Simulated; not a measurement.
**BGaH6Si: a spread of methods and bases**

Aim: run BGaH6Si under a spread of inputs, and see what each costs and gives.

Computed with an electronic-structure code, Gaussian basis. Level: the settings change from run to run.

### 1 The geometry

An earlier PBE0-D4 in a triple-zeta def2 set relaxation fixed the geometry.

SMILES `[SiH3][BH][GaH2]`, 9 atoms, charge 0, spin multiplicity 1.

Atoms are counted from 1 here; the program's logs count them from 0.

Bond lengths: Si1–B2 2.007 Å, Si1–H4 1.489 Å, Si1–H5 1.490 Å, Si1–H6 1.495 Å, B2–Ga3 2.057 Å, B2–H7 1.200 Å, Ga3–H8 1.575 Å, Ga3–H9 1.574 Å. Angles: B2–Si1–H4 114.7°, B2–Si1–H5 113.1°, B2–Si1–H6 104.9°, H4–Si1–H5 108.1°, H4–Si1–H6 107.5°, H5–Si1–H6 108.1°, Si1–B2–Ga3 124.5°, Si1–B2–H7 115.3°, Ga3–B2–H7 120.1°, B2–Ga3–H8 121.3°, B2–Ga3–H9 122.4°, H8–Ga3–H9 116.2°.

### 2 wPBEh/aug-pcseg-2

Set apart from the defaults: density fitting with cc-pVTZ-jkfit.

The input, in.yaml:

```yaml
crystal:
  periodic: [false, false, false]
  atoms:
    - {symbol: Si, position_ang: [-0.705340, 1.019243, -1.010132]}
    - {symbol: B, position_ang: [0.784074, 0.022783, -0.105306]}
    - {symbol: Ga, position_ang: [0.514507, -1.407457, 1.348081]}
    - {symbol: H, position_ang: [-2.052139, 0.403535, -0.853669]}
    - {symbol: H, position_ang: [-0.461999, 1.239432, -2.463413]}
    - {symbol: H, position_ang: [-0.740381, 2.354231, -0.337723]}
    - {symbol: H, position_ang: [1.891969, 0.348079, -0.432482]}
    - {symbol: H, position_ang: [0.405120, -2.935828, 0.982271]}
    - {symbol: H, position_ang: [0.364188, -1.044019, 2.872372]}
basis:
  gaussian: {orbitals: aug-pcseg-2, fitting: {mean_field: cc-pVTZ-jkfit}}
hamiltonian: {xc: {name: wPBEh}}
output: {forces: true}
```

Command:

```bash
dft run in.yaml --threads 2 --pin off --events-out ev --progress --plain --max-ram 4352MiB
```

Output (excerpt; [...] marks lines left out):

```text
Functional definition: wPBEh
  name "wPBEh"
  cite "Heyd, Scuseria & Ernzerhof, J. Chem. Phys. 118, 8207 (2003) doi:10.1063/1.1564060"
  cite "Krukau, Vydrov, Izmaylov & Scuseria, J. Chem. Phys. 125, 224106 (2006) doi:10.1063/1.2404663"
  cite "Heyd & Scuseria, J. Chem. Phys. 120, 7274 (2004) doi:10.1063/1.1668634"
  cite "Ernzerhof & Perdew, J. Chem. Phys. 109, 3313 (1998) doi:10.1063/1.476928"
  cite "Perdew, Burke & Ernzerhof, Phys. Rev. Lett. 77, 3865 (1996) doi:10.1103/PhysRevLett.77.3865"
  parent pbe
[...]
587 factors; integrals over basis functions are off by at most 8.2e-1 eV
587 factors; integrals over basis functions are off by at most 1.0e-4 eV
[...]
mean field -61018.47671156 eV, -2242.3876593409 hartree, gradient 3.9e-5 eV, S^2 0.000000; 0 other end points of the search recorded, 0 dependent functions left out
[...]
reference -61018.47677602 eV, -2242.3876617098 hartree; 28, 28 occupied and 265, 265 virtual orbitals, 587 factors
Total energy: -61018.47677602 eV, -2242.3876617098 hartree
Atom 0 at    -0.705340     1.019243    -1.010132 Å, force    -0.027688     0.012335    -0.008967 eV/Å
Atom 1 at     0.784074     0.022783    -0.105306 Å, force     0.036587    -0.009750     0.002296 eV/Å
Atom 2 at     0.514507    -1.407457     1.348081 Å, force     0.003064    -0.024697     0.024724 eV/Å
Atom 3 at    -2.052139     0.403535    -0.853669 Å, force     0.013033     0.011056    -0.004976 eV/Å
Atom 4 at    -0.461999     1.239432    -2.463413 Å, force    -0.002690    -0.000078     0.014482 eV/Å
Atom 5 at    -0.740381     2.354231    -0.337723 Å, force    -0.001595    -0.009197    -0.010323 eV/Å
Atom 6 at     1.891969     0.348079    -0.432482 Å, force    -0.027812    -0.013964     0.015844 eV/Å
Atom 7 at     0.405120    -2.935828     0.982271 Å, force     0.003155     0.054584     0.019715 eV/Å
Atom 8 at     0.364188    -1.044019     2.872372 Å, force     0.003945    -0.020290    -0.052796 eV/Å
Dipole moment:     0.091397     0.025702    -0.048919 e Å
```

Run time: 3.6 s. Hardware: 2 threads of AMD EPYC 9R45, shared host; peak memory 0.88 GiB.

Largest force 0.058 eV/Å, dipole 0.51 D.

### 3 B97/def2-SVP

Set apart from the defaults: multiplicity 3, restricted open-shell orbitals, atoms shaken by 0.08 Å.

The input, in.yaml:

```yaml
crystal:
  periodic: [false, false, false]
  atoms:
    - {symbol: Si, position_ang: [-0.730189, 1.059848, -1.068059]}
    - {symbol: B, position_ang: [0.657234, 0.207366, 0.060701]}
    - {symbol: Ga, position_ang: [0.490040, -1.326566, 1.288169]}
    - {symbol: H, position_ang: [-2.032279, 0.568833, -0.998323]}
    - {symbol: H, position_ang: [-0.410934, 1.209913, -2.530629]}
    - {symbol: H, position_ang: [-0.780090, 2.406318, -0.396605]}
    - {symbol: H, position_ang: [1.836280, 0.377457, -0.470033]}
    - {symbol: H, position_ang: [0.465824, -2.831482, 0.949510]}
    - {symbol: H, position_ang: [0.425242, -1.086781, 2.877394]}
basis:
  gaussian: {orbitals: def2-SVP}
magnetization: {spin_polarized: false, initial_magnetization: 2}
hamiltonian: {xc: {name: B97}}
```

Same command.

Output (excerpt; [...] marks lines left out):

```text
Functional definition: B97
  name "B97"
  cite "Becke, J. Chem. Phys. 107, 8554 (1997) doi:10.1063/1.475007"
[...]
      + integral(e_c_pw_opposite_spin*poly(b97_u_opposite, cos0, cos1, cos2))
945 factors; integrals over basis functions are off by at most 1.4e-3 eV
[...]
mean field -61011.36557607 eV, -2242.1263299317 hartree, gradient 4.4e-5 eV, S^2 2.000000; 4 other end points of the search recorded, 0 dependent functions left out
reference -61011.36560498 eV, -2242.1263309940 hartree; 29, 27 occupied and 65, 67 virtual orbitals, 945 factors
Total energy: -61011.36560498 eV, -2242.1263309940 hartree
```

Wall time 3.9 s (2 threads of AMD EPYC 9R45, shared host); peak memory 0.37 GiB.

### 4 RPA/6-31G*

Options: atoms shaken by 0.08 Å, the search for lower states set to light.

The input, in.yaml:

```yaml
crystal:
  periodic: [false, false, false]
  atoms:
    - {symbol: Si, position_ang: [-0.766476, 1.091160, -1.118048]}
    - {symbol: B, position_ang: [0.780934, 0.144485, -0.091831]}
    - {symbol: Ga, position_ang: [0.419340, -1.353877, 1.485344]}
    - {symbol: H, position_ang: [-2.170121, 0.509563, -0.917916]}
    - {symbol: H, position_ang: [-0.483405, 1.193742, -2.451989]}
    - {symbol: H, position_ang: [-0.673405, 2.349212, -0.270202]}
    - {symbol: H, position_ang: [1.910714, 0.426162, -0.462293]}
    - {symbol: H, position_ang: [0.338263, -3.075878, 0.911218]}
    - {symbol: H, position_ang: [0.428382, -1.181323, 2.759073]}
basis:
  gaussian: {orbitals: "6-31G*"}
hamiltonian: {xc: {name: PBE}}
correlation: {method: rpa}
scf: {lower_state_search: light}
```

Launched as before.

Output (excerpt; [...] marks lines left out):

```text
Functional definition: PBE
  name "PBE"
  cite "Perdew, Burke & Ernzerhof, Phys. Rev. Lett. 77, 3865 (1996) doi:10.1103/PhysRevLett.77.3865"
  parent pbe
[...]
808 factors; integrals over basis functions are off by at most 7.4e-4 eV
[...]
mean field -61004.58915475 eV, -2241.8773010412 hartree, gradient 2.2e-6 eV, S^2 0.000000; 0 other end points of the search recorded, 0 dependent functions left out
15 core orbitals not correlated: weight in the atoms' cores, before any rotation towards them, 1.000 or more for the frozen orbitals, at most 0.000 for the correlated occupied ones
reference -60950.25318138 eV, -2239.8804908502 hartree; 13, 13 occupied and 53, 53 virtual orbitals, 808 factors
Total energy: -60968.36030672 eV, -2240.5459154330 hartree
```

It took 0.7 s on 2 threads of AMD EPYC 9R45, shared host.

### 5 wB97/def2-TZVPP

Options: charge -1, multiplicity 2, atoms shaken by 0.15 Å, relativity set to none.

The input, in.yaml:

```yaml
crystal:
  periodic: [false, false, false]
  atoms:
    - {symbol: Si, position_ang: [-0.633415, 1.066662, -1.083799]}
    - {symbol: B, position_ang: [0.849617, 0.040136, -0.140171]}
    - {symbol: Ga, position_ang: [0.436320, -1.248462, 1.237941]}
    - {symbol: H, position_ang: [-1.886451, 0.353575, -0.875192]}
    - {symbol: H, position_ang: [-0.528025, 1.151539, -2.371412]}
    - {symbol: H, position_ang: [-1.154954, 2.149517, -0.279377]}
    - {symbol: H, position_ang: [1.909042, 0.333541, -0.478810]}
    - {symbol: H, position_ang: [0.249128, -3.030025, 0.835318]}
    - {symbol: H, position_ang: [0.384299, -0.769519, 2.574177]}
basis:
  gaussian: {orbitals: def2-TZVPP}
total_charge: -1
magnetization: {spin_polarized: true, initial_magnetization: 1}
hamiltonian: {xc: {name: wB97}, pseudopotentials: {relativity: none}}
output: {forces: true}
```

The command is unchanged.

Output (excerpt; [...] marks lines left out):

```text
Functional definition: wB97
  name "wB97"
  cite "Chai & Head-Gordon, J. Chem. Phys. 128, 084106 (2008) doi:10.1063/1.2834918"
  cite "Becke, J. Chem. Phys. 107, 8554 (1997) doi:10.1063/1.475007"
[...]
  # The coefficients of nought are those of the uniform gas.
[...]
      + integral(e_c_pw_opposite_spin*poly(b97_u_opposite, 1, cos1, cos2, cos3, cos4))
1179 factors; their error is unknown
416 factors; integrals over basis functions are off by at most 2.9e-5 eV
[...]
mean field -61031.37269831 eV, -2242.8615781127 hartree, gradient 3.9e-5 eV, S^2 0.754834; 2 other end points of the search recorded, 0 dependent functions left out
[...]
reference -61031.37268653 eV, -2242.8615776797 hartree; 29, 28 occupied and 176, 177 virtual orbitals, 1179 factors
Total energy: -61031.37268653 eV, -2242.8615776797 hartree
Atom 0 at    -0.633415     1.066662    -1.083799 Å, force     0.858923    -2.594741     6.235768 eV/Å
Atom 1 at     0.849617     0.040136    -0.140171 Å, force    -1.543724     1.094155    -1.412256 eV/Å
Atom 2 at     0.436320    -1.248462     1.237941 Å, force     0.167993    -2.641718    -2.863759 eV/Å
Atom 3 at    -1.886451     0.353575    -0.875192 Å, force    -0.960480    -0.820186    -0.271271 eV/Å
Atom 4 at    -0.528025     1.151539    -2.371412 Å, force     0.329446     1.172395    -5.351511 eV/Å
Atom 5 at    -1.154954     2.149517    -0.279377 Å, force    -0.018472     1.716998    -0.079486 eV/Å
Atom 6 at     1.909042     0.333541    -0.478810 Å, force     1.553254     0.306535    -0.372178 eV/Å
Atom 7 at     0.249128    -3.030025     0.835318 Å, force     0.014689     1.498515     0.800252 eV/Å
Atom 8 at     0.384299    -0.769519     2.574177 Å, force    -0.401630     0.268046     3.314442 eV/Å
Dipole moment:    -0.045505    -0.048144     0.343251 e Å
```

Run time: 8 s. Hardware: 2 threads of AMD EPYC 9R45, shared host; peak memory 0.7 GiB.

Largest force 6.808 eV/Å, ⟨S²⟩ 0.755.

### 6 wB97M-V/cc-pVTZ-DK

Set apart from the defaults: atoms shaken by 0.15 Å, relativity set to none, the search for lower states set to off.

The input, in.yaml:

```yaml
crystal:
  periodic: [false, false, false]
  atoms:
    - {symbol: Si, position_ang: [-0.615774, 1.055358, -1.025844]}
    - {symbol: B, position_ang: [0.698113, -0.073483, -0.263311]}
    - {symbol: Ga, position_ang: [0.722650, -1.340417, 1.318608]}
    - {symbol: H, position_ang: [-2.260127, 0.349193, -0.834369]}
    - {symbol: H, position_ang: [-0.404522, 1.308310, -2.422487]}
    - {symbol: H, position_ang: [-0.734260, 2.529422, -0.365508]}
    - {symbol: H, position_ang: [1.698055, 0.369919, -0.466541]}
    - {symbol: H, position_ang: [0.390660, -2.814733, 0.877209]}
    - {symbol: H, position_ang: [0.621134, -0.866576, 3.054188]}
basis:
  gaussian: {orbitals: cc-pVTZ-DK}
hamiltonian: {xc: {name: wB97M-V}, pseudopotentials: {relativity: none}}
scf: {lower_state_search: off}
```

The command is unchanged.

Output (excerpt; [...] marks lines left out):

```text
Functional definition: wB97M-V
  name "wB97M-V"
  cite "Mardirossian & Head-Gordon, J. Chem. Phys. 144, 214110 (2016) doi:10.1063/1.4952647"
  cite "Becke, J. Chem. Phys. 107, 8554 (1997) doi:10.1063/1.475007"
  cite "Vydrov & Van Voorhis, J. Chem. Phys. 133, 244103 (2010) doi:10.1063/1.3521275"
  # Of w^i u^j: cxij and so on, Table III.
[...]
  gx(w, u) = 1 - cx + cx01*u + cx10*w
  gss(w, u) = css00 + css04*u^4 + css10*w + css20*w^2 + css43*w^4*u^3
  gos(w, u) = cos00 + cos10*w + (cos20 + cos21*u)*w^2 + (cos60 + cos61*u)*w^6
[...]
      + integral(e_c_pw_mod_opposite_spin*gos(b97_w_opposite, b97_u_opposite)) + vv10(b, c)
[...]
1249 factors; their error is unknown
301 factors; integrals over basis functions are off by at most 1.7e-5 eV
[...]
mean field -60720.33269082 eV, -2231.4310686678 hartree, gradient 8.6e-6 eV, S^2 0.000000; 0 other end points of the search recorded, 0 dependent functions left out
reference -60720.33275186 eV, -2231.4310709111 hartree; 28, 28 occupied and 163, 163 virtual orbitals, 1249 factors
WARN: the results are in doubt because the basis set is contracted for relativity, which is off
Total energy: -60720.33275186 eV, -2231.4310709111 hartree
In doubt: the basis set is contracted for relativity, which is off
Checks for a lower state left out: stability, starts, cluster_reference, orbital_swaps, neighbouring_geometries, increment
```

It took 2.4 s on 2 threads of AMD EPYC 9R45, shared host; peak memory 0.41 GiB.

[end of part 1 of 2]
